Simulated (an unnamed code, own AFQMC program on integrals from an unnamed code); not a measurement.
# AlGeH (triplet): quantum Monte Carlo beside coupled cluster at distance Ge1–Al2 = 1.940 Å, cc-pVDZ

How near does AFQMC come to the top of the ladder for AlGeH (triplet)?

The runs use the unnamed code, Gaussian basis, and an in-house AFQMC program on its integrals; all values are calculated; cc-pVDZ, frozen cores.

The runs, in order: PBE (unrestricted); r2SCAN (unrestricted); PBE0 (unrestricted); B3LYP (unrestricted); wB97M-V (unrestricted); B2PLYP (unrestricted); CCSD(T) on UHF; CCSDT(Q) on UHF; Phaseless AFQMC, CISD trial on UHF; Phaseless AFQMC, single-determinant trial on UHF; Free-projection AFQMC, CISD trial on UHF; Phaseless AFQMC, single-determinant trial on UHF.

1 further run of the same task is left out (it didn't finish).

### 1 The geometry

The geometry derives from a PBE0/def2-TZVP stationary point (not a proven minimum). One bond is set to the value named and the two fragments are kept rigid. No spin-orbit coupling is included. The filled d shell of Ge may be among the frozen orbitals whatever the setting's name suggests; the logs give the count.

3 atoms, charge 0, spin multiplicity 3.

Atoms are counted from 1 here; the program's logs count them from 0.

Bond lengths: Ge1–Al2 1.940 Å, Al2–H3 1.601 Å. Angles: Ge1–Al2–H3 180.0°.

### 2 PBE (unrestricted)

The input, in.yaml:

```yaml
crystal:
  periodic: [false, false, false]
  atoms:
    - {symbol: Ge, position_ang: [0.000000, 0.000000, 1.827031]}
    - {symbol: Al, position_ang: [0.000000, 0.000000, -0.112969]}
    - {symbol: H, position_ang: [0.000000, 0.000000, -1.714061]}
basis:
  gaussian: {orbitals: cc-pVDZ}
magnetization: {spin_polarized: true, initial_magnetization: 2}
hamiltonian: {xc: {name: PBE}}
output: {orbitals: {seedname: orbitals}}
```

The run is started by

```sh
$ dft run in.yaml --threads 1 --pin off --events-out ev --progress --plain --max-ram 1382MiB
```

The program printed:

```text
Functional definition: PBE
  name "PBE"
  cite "Perdew, Burke & Ernzerhof, Phys. Rev. Lett. 77, 3865 (1996) doi:10.1103/PhysRevLett.77.3865"
  parent pbe
  parameter kappa = 0.804
  parameter beta = 0.06672455060314922
  exchange = pbe_x(kappa = kappa, mu = beta*pi^2/3)
  correlation = pbe_c(beta = beta)
553 factors; integrals over basis functions are off by at most 9.8e-4 eV
mean field evaluation 1: about -63113.7446 eV, gradient 8.3e0 eV
mean field evaluation 2: about -63113.9936 eV, gradient 7.3e0 eV
mean field evaluation 4: about -63114.4877 eV, gradient 6.0e-1 eV
mean field evaluation 8: about -63114.4927 eV, gradient 7.6e-3 eV
mean field evaluation 16: about -63113.6774 eV, gradient 2.0e-1 eV
mean field -63114.49274400 eV, -2319.4148278023 hartree, gradient 2.5e-5 eV, S^2 2.004286; 4 other end points of the search recorded, 0 dependent functions left out
reference -63114.49277711 eV, -2319.4148290190 hartree; 24, 22 occupied and 26, 28 virtual orbitals, 553 factors
Total energy: -63114.49277711 eV, -2319.4148290190 hartree
```

It took 2 s on 1 thread of Intel Xeon Platinum 8488C (Sapphire Rapids), shared host.

From the report: ⟨S²⟩ of the determinant 2.004 (pure triplet: 2.00).

### 3 r2SCAN (unrestricted)

Changes to in.yaml since step 2:

```diff
@@ -9,3 +9,2 @@
 magnetization: {spin_polarized: true, initial_magnetization: 2}
-hamiltonian: {xc: {name: PBE}}
-output: {orbitals: {seedname: orbitals}}
+hamiltonian: {xc: {name: r2SCAN}}
```

Same command.

The program printed, shortened:

```text
Functional definition: r2SCAN
  name "r2SCAN"
  cite "Furness, Kaplan, Ning, Perdew & Sun, J. Phys. Chem. Lett. 11, 8208 (2020) doi:10.1021/acs.jpclett.0c02405"
  cite "Furness, Kaplan, Ning, Perdew & Sun, J. Phys. Chem. Lett. 11, 9248 (2020) doi:10.1021/acs.jpclett.0c03077"
  parent r2scan
[...]
553 factors; integrals over basis functions are off by at most 9.8e-4 eV
[...]
mean field -63125.74267314 eV, -2319.8282550727 hartree, gradient 4.4e-6 eV, S^2 2.012696; 4 other end points of the search recorded, 0 dependent functions left out
reference -63125.74268577 eV, -2319.8282555370 hartree; 24, 22 occupied and 26, 28 virtual orbitals, 553 factors
Total energy: -63125.74268577 eV, -2319.8282555370 hartree
```

Wall time 4.3 s (1 thread of Intel Xeon Platinum 8488C (Sapphire Rapids), shared host).

From the report: ⟨S²⟩ of the determinant 2.013 (pure triplet: 2.00).

### 4 PBE0 (unrestricted)

Changes to in.yaml since step 3:

```diff
@@ -9,2 +9,3 @@
 magnetization: {spin_polarized: true, initial_magnetization: 2}
-hamiltonian: {xc: {name: r2SCAN}}
+hamiltonian: {xc: {name: PBE0}}
+output: {orbitals: {seedname: orbitals}}
```

The command is unchanged.

The program printed:

```text
Functional definition: PBE0
  name "PBE0"
  cite "Adamo & Barone, J. Chem. Phys. 110, 6158 (1999) doi:10.1063/1.478522"
  cite "Perdew, Burke & Ernzerhof, Phys. Rev. Lett. 77, 3865 (1996) doi:10.1103/PhysRevLett.77.3865"
  parent pbe
  parameter a = 0.25
  parameter kappa = 0.804
  parameter beta = 0.06672455060314922
  exchange = (1 - a)*pbe_x(kappa = kappa, mu = beta*pi^2/3) + a*exact_x
  correlation = pbe_c(beta = beta)
553 factors; integrals over basis functions are off by at most 9.8e-4 eV
mean field evaluation 1: about -63116.2735 eV, gradient 5.6e0 eV
mean field evaluation 2: about -63116.4921 eV, gradient 3.6e0 eV
mean field evaluation 4: about -63116.5876 eV, gradient 2.2e-1 eV
mean field evaluation 8: about -63116.6086 eV, gradient 1.9e-2 eV
mean field evaluation 16: about -63116.6086 eV, gradient 8.1e-5 eV
mean field -63116.60859785 eV, -2319.4925839972 hartree, gradient 2.7e-5 eV, S^2 2.005487; 1 other end points of the search recorded, 0 dependent functions left out
reference -63116.60862265 eV, -2319.4925849083 hartree; 24, 22 occupied and 26, 28 virtual orbitals, 553 factors
Total energy: -63116.60862265 eV, -2319.4925849083 hartree
```

It took 1.6 s on 1 thread of Intel Xeon Platinum 8488C (Sapphire Rapids), shared host.

From the report: ⟨S²⟩ of the determinant 2.005 (pure triplet: 2.00).

### 5 B3LYP (unrestricted)

Changes to in.yaml since step 4:

```diff
@@ -9,3 +9,2 @@
 magnetization: {spin_polarized: true, initial_magnetization: 2}
-hamiltonian: {xc: {name: PBE0}}
-output: {orbitals: {seedname: orbitals}}
+hamiltonian: {xc: {name: B3LYP}}
```

Same command.

The program printed, shortened:

```text
Functional definition: B3LYP
  name "B3LYP"
  cite "Stephens, Devlin, Chabalowski & Frisch, J. Phys. Chem. 98, 11623 (1994) doi:10.1021/j100096a001"
  cite "Becke, Phys. Rev. A 38, 3098 (1988) doi:10.1103/PhysRevA.38.3098"
  cite "Lee, Yang & Parr, Phys. Rev. B 37, 785 (1988) doi:10.1103/PhysRevB.37.785"
  cite "Vosko, Wilk & Nusair, Can. J. Phys. 58, 1200 (1980) doi:10.1139/p80-159"
[...]
553 factors; integrals over basis functions are off by at most 9.8e-4 eV
[...]
mean field -63128.64259035 eV, -2319.9348250645 hartree, gradient 1.9e-5 eV, S^2 2.002919; 1 other end points of the search recorded, 0 dependent functions left out
reference -63128.64278720 eV, -2319.9348322985 hartree; 24, 22 occupied and 26, 28 virtual orbitals, 553 factors
Total energy: -63128.64278720 eV, -2319.9348322985 hartree
```

Run time: 1.7 s. Hardware: 1 thread of Intel Xeon Platinum 8488C (Sapphire Rapids), shared host.

From the report: ⟨S²⟩ of the determinant 2.003 (pure triplet: 2.00).

### 6 wB97M-V (unrestricted)

Changes to in.yaml since step 5:

```diff
@@ -9,2 +9,3 @@
 magnetization: {spin_polarized: true, initial_magnetization: 2}
-hamiltonian: {xc: {name: B3LYP}}
+hamiltonian: {xc: {name: wB97M-V}}
+output: {orbitals: {seedname: orbitals}}
```

The command is unchanged.

The program printed, shortened:

```text
Functional definition: wB97M-V
  name "wB97M-V"
  cite "Mardirossian & Head-Gordon, J. Chem. Phys. 144, 214110 (2016) doi:10.1063/1.4952647"
  cite "Becke, J. Chem. Phys. 107, 8554 (1997) doi:10.1063/1.475007"
  cite "Vydrov & Van Voorhis, J. Chem. Phys. 133, 244103 (2010) doi:10.1063/1.3521275"
  # Of w^i u^j: cxij and so on, Table III.
[...]
  gx(w, u) = 1 - cx + cx01*u + cx10*w
  gss(w, u) = css00 + css04*u^4 + css10*w + css20*w^2 + css43*w^4*u^3
  gos(w, u) = cos00 + cos10*w + (cos20 + cos21*u)*w^2 + (cos60 + cos61*u)*w^6
[...]
      + integral(e_c_pw_mod_opposite_spin*gos(b97_w_opposite, b97_u_opposite)) + vv10(b, c)
553 factors; integrals over basis functions are off by at most 9.8e-4 eV
165 factors; integrals over basis functions are off by at most 1.1e-5 eV
[...]
mean field -63123.21519420 eV, -2319.7353719349 hartree, gradient 2.1e-5 eV, S^2 2.002685; 1 other end points of the search recorded, 0 dependent functions left out
reference -63123.21522880 eV, -2319.7353732063 hartree; 24, 22 occupied and 26, 28 virtual orbitals, 553 factors
Total energy: -63123.21522880 eV, -2319.7353732063 hartree
```

Run time: 6 s. Hardware: 1 thread of Intel Xeon Platinum 8488C (Sapphire Rapids), shared host.

From the report: ⟨S²⟩ of the determinant 2.003 (pure triplet: 2.00).

### 7 B2PLYP (unrestricted)

Changes to in.yaml since step 6:

```diff
@@ -9,3 +9,3 @@
 magnetization: {spin_polarized: true, initial_magnetization: 2}
-hamiltonian: {xc: {name: wB97M-V}}
-output: {orbitals: {seedname: orbitals}}
+hamiltonian: {xc: {name: B2PLYP}}
+correlation: {electrons: outside_noble_gas}
```

Launched as before.

The program printed, shortened:

```text
Functional definition: B2PLYP
  name "B2PLYP"
  cite "Grimme, J. Chem. Phys. 124, 034108 (2006) doi:10.1063/1.2148954"
  cite "Becke, Phys. Rev. A 38, 3098 (1988) doi:10.1103/PhysRevA.38.3098"
  cite "Lee, Yang & Parr, Phys. Rev. B 37, 785 (1988) doi:10.1103/PhysRevB.37.785"
[...]
553 factors; integrals over basis functions are off by at most 9.8e-4 eV
[...]
mean field -63111.04149130 eV, -2319.2879966050 hartree, gradient 7.7e-6 eV, S^2 2.005707; 2 other end points of the search recorded, 0 dependent functions left out
19 core orbitals not correlated: weight in the atoms' cores, before any rotation towards them, 0.999 or more for the frozen orbitals, at most 0.001 for the correlated occupied ones
reference -63111.04161547 eV, -2319.2880011681 hartree; 5, 3 occupied and 26, 28 virtual orbitals, 553 factors
second order -3.72643959 eV of doubles, -0.00000000 eV of singles
Total energy: -63112.04775416 eV, -2319.3249760829 hartree
```

Run time: 1.9 s. Hardware: 1 thread of Intel Xeon Platinum 8488C (Sapphire Rapids), shared host.

From the report: ⟨S²⟩ of the determinant 2.006 (pure triplet: 2.00).

### 8 CCSD(T) on UHF

Changes to in.yaml since step 7:

```diff
@@ -9,3 +9,2 @@
 magnetization: {spin_polarized: true, initial_magnetization: 2}
-hamiltonian: {xc: {name: B2PLYP}}
-correlation: {electrons: outside_noble_gas}
+correlation: {method: ccsd_t, electrons: outside_noble_gas, hamiltonian_folder: ham}
```

Same command.

The program printed, shortened:

```text
Functional definition: HF
  name "HF"
  cite "Fock, Z. Phys. 61, 126 (1930) doi:10.1007/BF01340294"
  parent pbe
[...]
553 factors; integrals over basis functions are off by at most 9.8e-4 eV
[...]
mean field -63068.34098532 eV, -2317.7187819534 hartree, gradient 2.3e-6 eV, S^2 2.016087; 7 other end points of the search recorded, 0 dependent functions left out
determinant -63068.34098532 eV, -2317.7187819534 hartree, with singles and doubles -63071.97145295 eV, -2317.8521991782 hartree
determinant -63067.59046420 eV, -2317.6912008111 hartree, with singles and doubles -63071.24687056 eV, -2317.8255712664 hartree
19 core orbitals not correlated: weight in the atoms' cores, before any rotation towards them, 0.999 or more for the frozen orbitals, at most 0.001 for the correlated occupied ones
reference -63068.34098532 eV, -2317.7187819534 hartree; 5, 3 occupied and 26, 28 virtual orbitals, 553 factors
second order -2.85792956 eV of doubles, -0.00000000 eV of singles
cycle   1  -3.63050782 eV  change   -4.0e-5 eV  update   5.7e-4
[...]
cycle   7  -3.63058307 eV  change    1.5e-6 eV  update   2.4e-6
perturbative correction -0.11796830 eV, -0.0043352551 hartree
Total energy: -63072.08953669 eV, -2317.8565386755 hartree
```

Run time: 3.3 s. Hardware: 1 thread of Intel Xeon Platinum 8488C (Sapphire Rapids), shared host.

From the report: ⟨S²⟩ of the determinant 2.016 (pure triplet: 2.00); correlation -3.7486 eV; T1 0.020; largest double amplitude 0.05.

This run also writes the integrals to the folder ham.

### 9 CCSDT(Q) on UHF

Changes to in.yaml since step 8:

```diff
@@ -9,2 +9,2 @@
 magnetization: {spin_polarized: true, initial_magnetization: 2}
-correlation: {method: ccsd_t, electrons: outside_noble_gas, hamiltonian_folder: ham}
+correlation: {method: ccsdt_q, electrons: outside_noble_gas}
```

Launched as before.

The program printed, shortened:

```text
Functional definition: HF
  name "HF"
  cite "Fock, Z. Phys. 61, 126 (1930) doi:10.1007/BF01340294"
  parent pbe
[...]
938 factors; integrals over basis functions are off by at most 1.4e-7 eV
[...]
mean field -63068.34105621 eV, -2317.7187845587 hartree, gradient 2.1e-6 eV, S^2 2.016087; 6 other end points of the search recorded, 0 dependent functions left out
determinant -63068.34105621 eV, -2317.7187845587 hartree, with singles and doubles -63071.97152477 eV, -2317.8522018175 hartree
determinant -63067.59053644 eV, -2317.6912034660 hartree, with singles and doubles -63071.24694310 eV, -2317.8255739324 hartree
19 core orbitals not correlated: weight in the atoms' cores, before any rotation towards them, 0.999 or more for the frozen orbitals, at most 0.001 for the correlated occupied ones
reference -63068.34105621 eV, -2317.7187845587 hartree; 5, 3 occupied and 26, 28 virtual orbitals, 938 factors
second order -2.85794229 eV of doubles, -0.00000000 eV of singles
cycle   1  -3.39932394 eV  change   -5.4e-1 eV  update   7.7e-2
[...]
cycle  16  -3.77930804 eV  change   -3.9e-8 eV  update   4.1e-7
perturbative correction -0.00706545 eV, -0.0002596505 hartree
Total energy: -63072.12742970 eV, -2317.8579312179 hartree
```

It took 7 s on 1 thread of Intel Xeon Platinum 8488C (Sapphire Rapids), shared host.

From the report: ⟨S²⟩ of the determinant 2.016 (pure triplet: 2.00); correlation -3.7864 eV; T1 0.022; largest double amplitude 0.06.

[end of part 1 of 2]
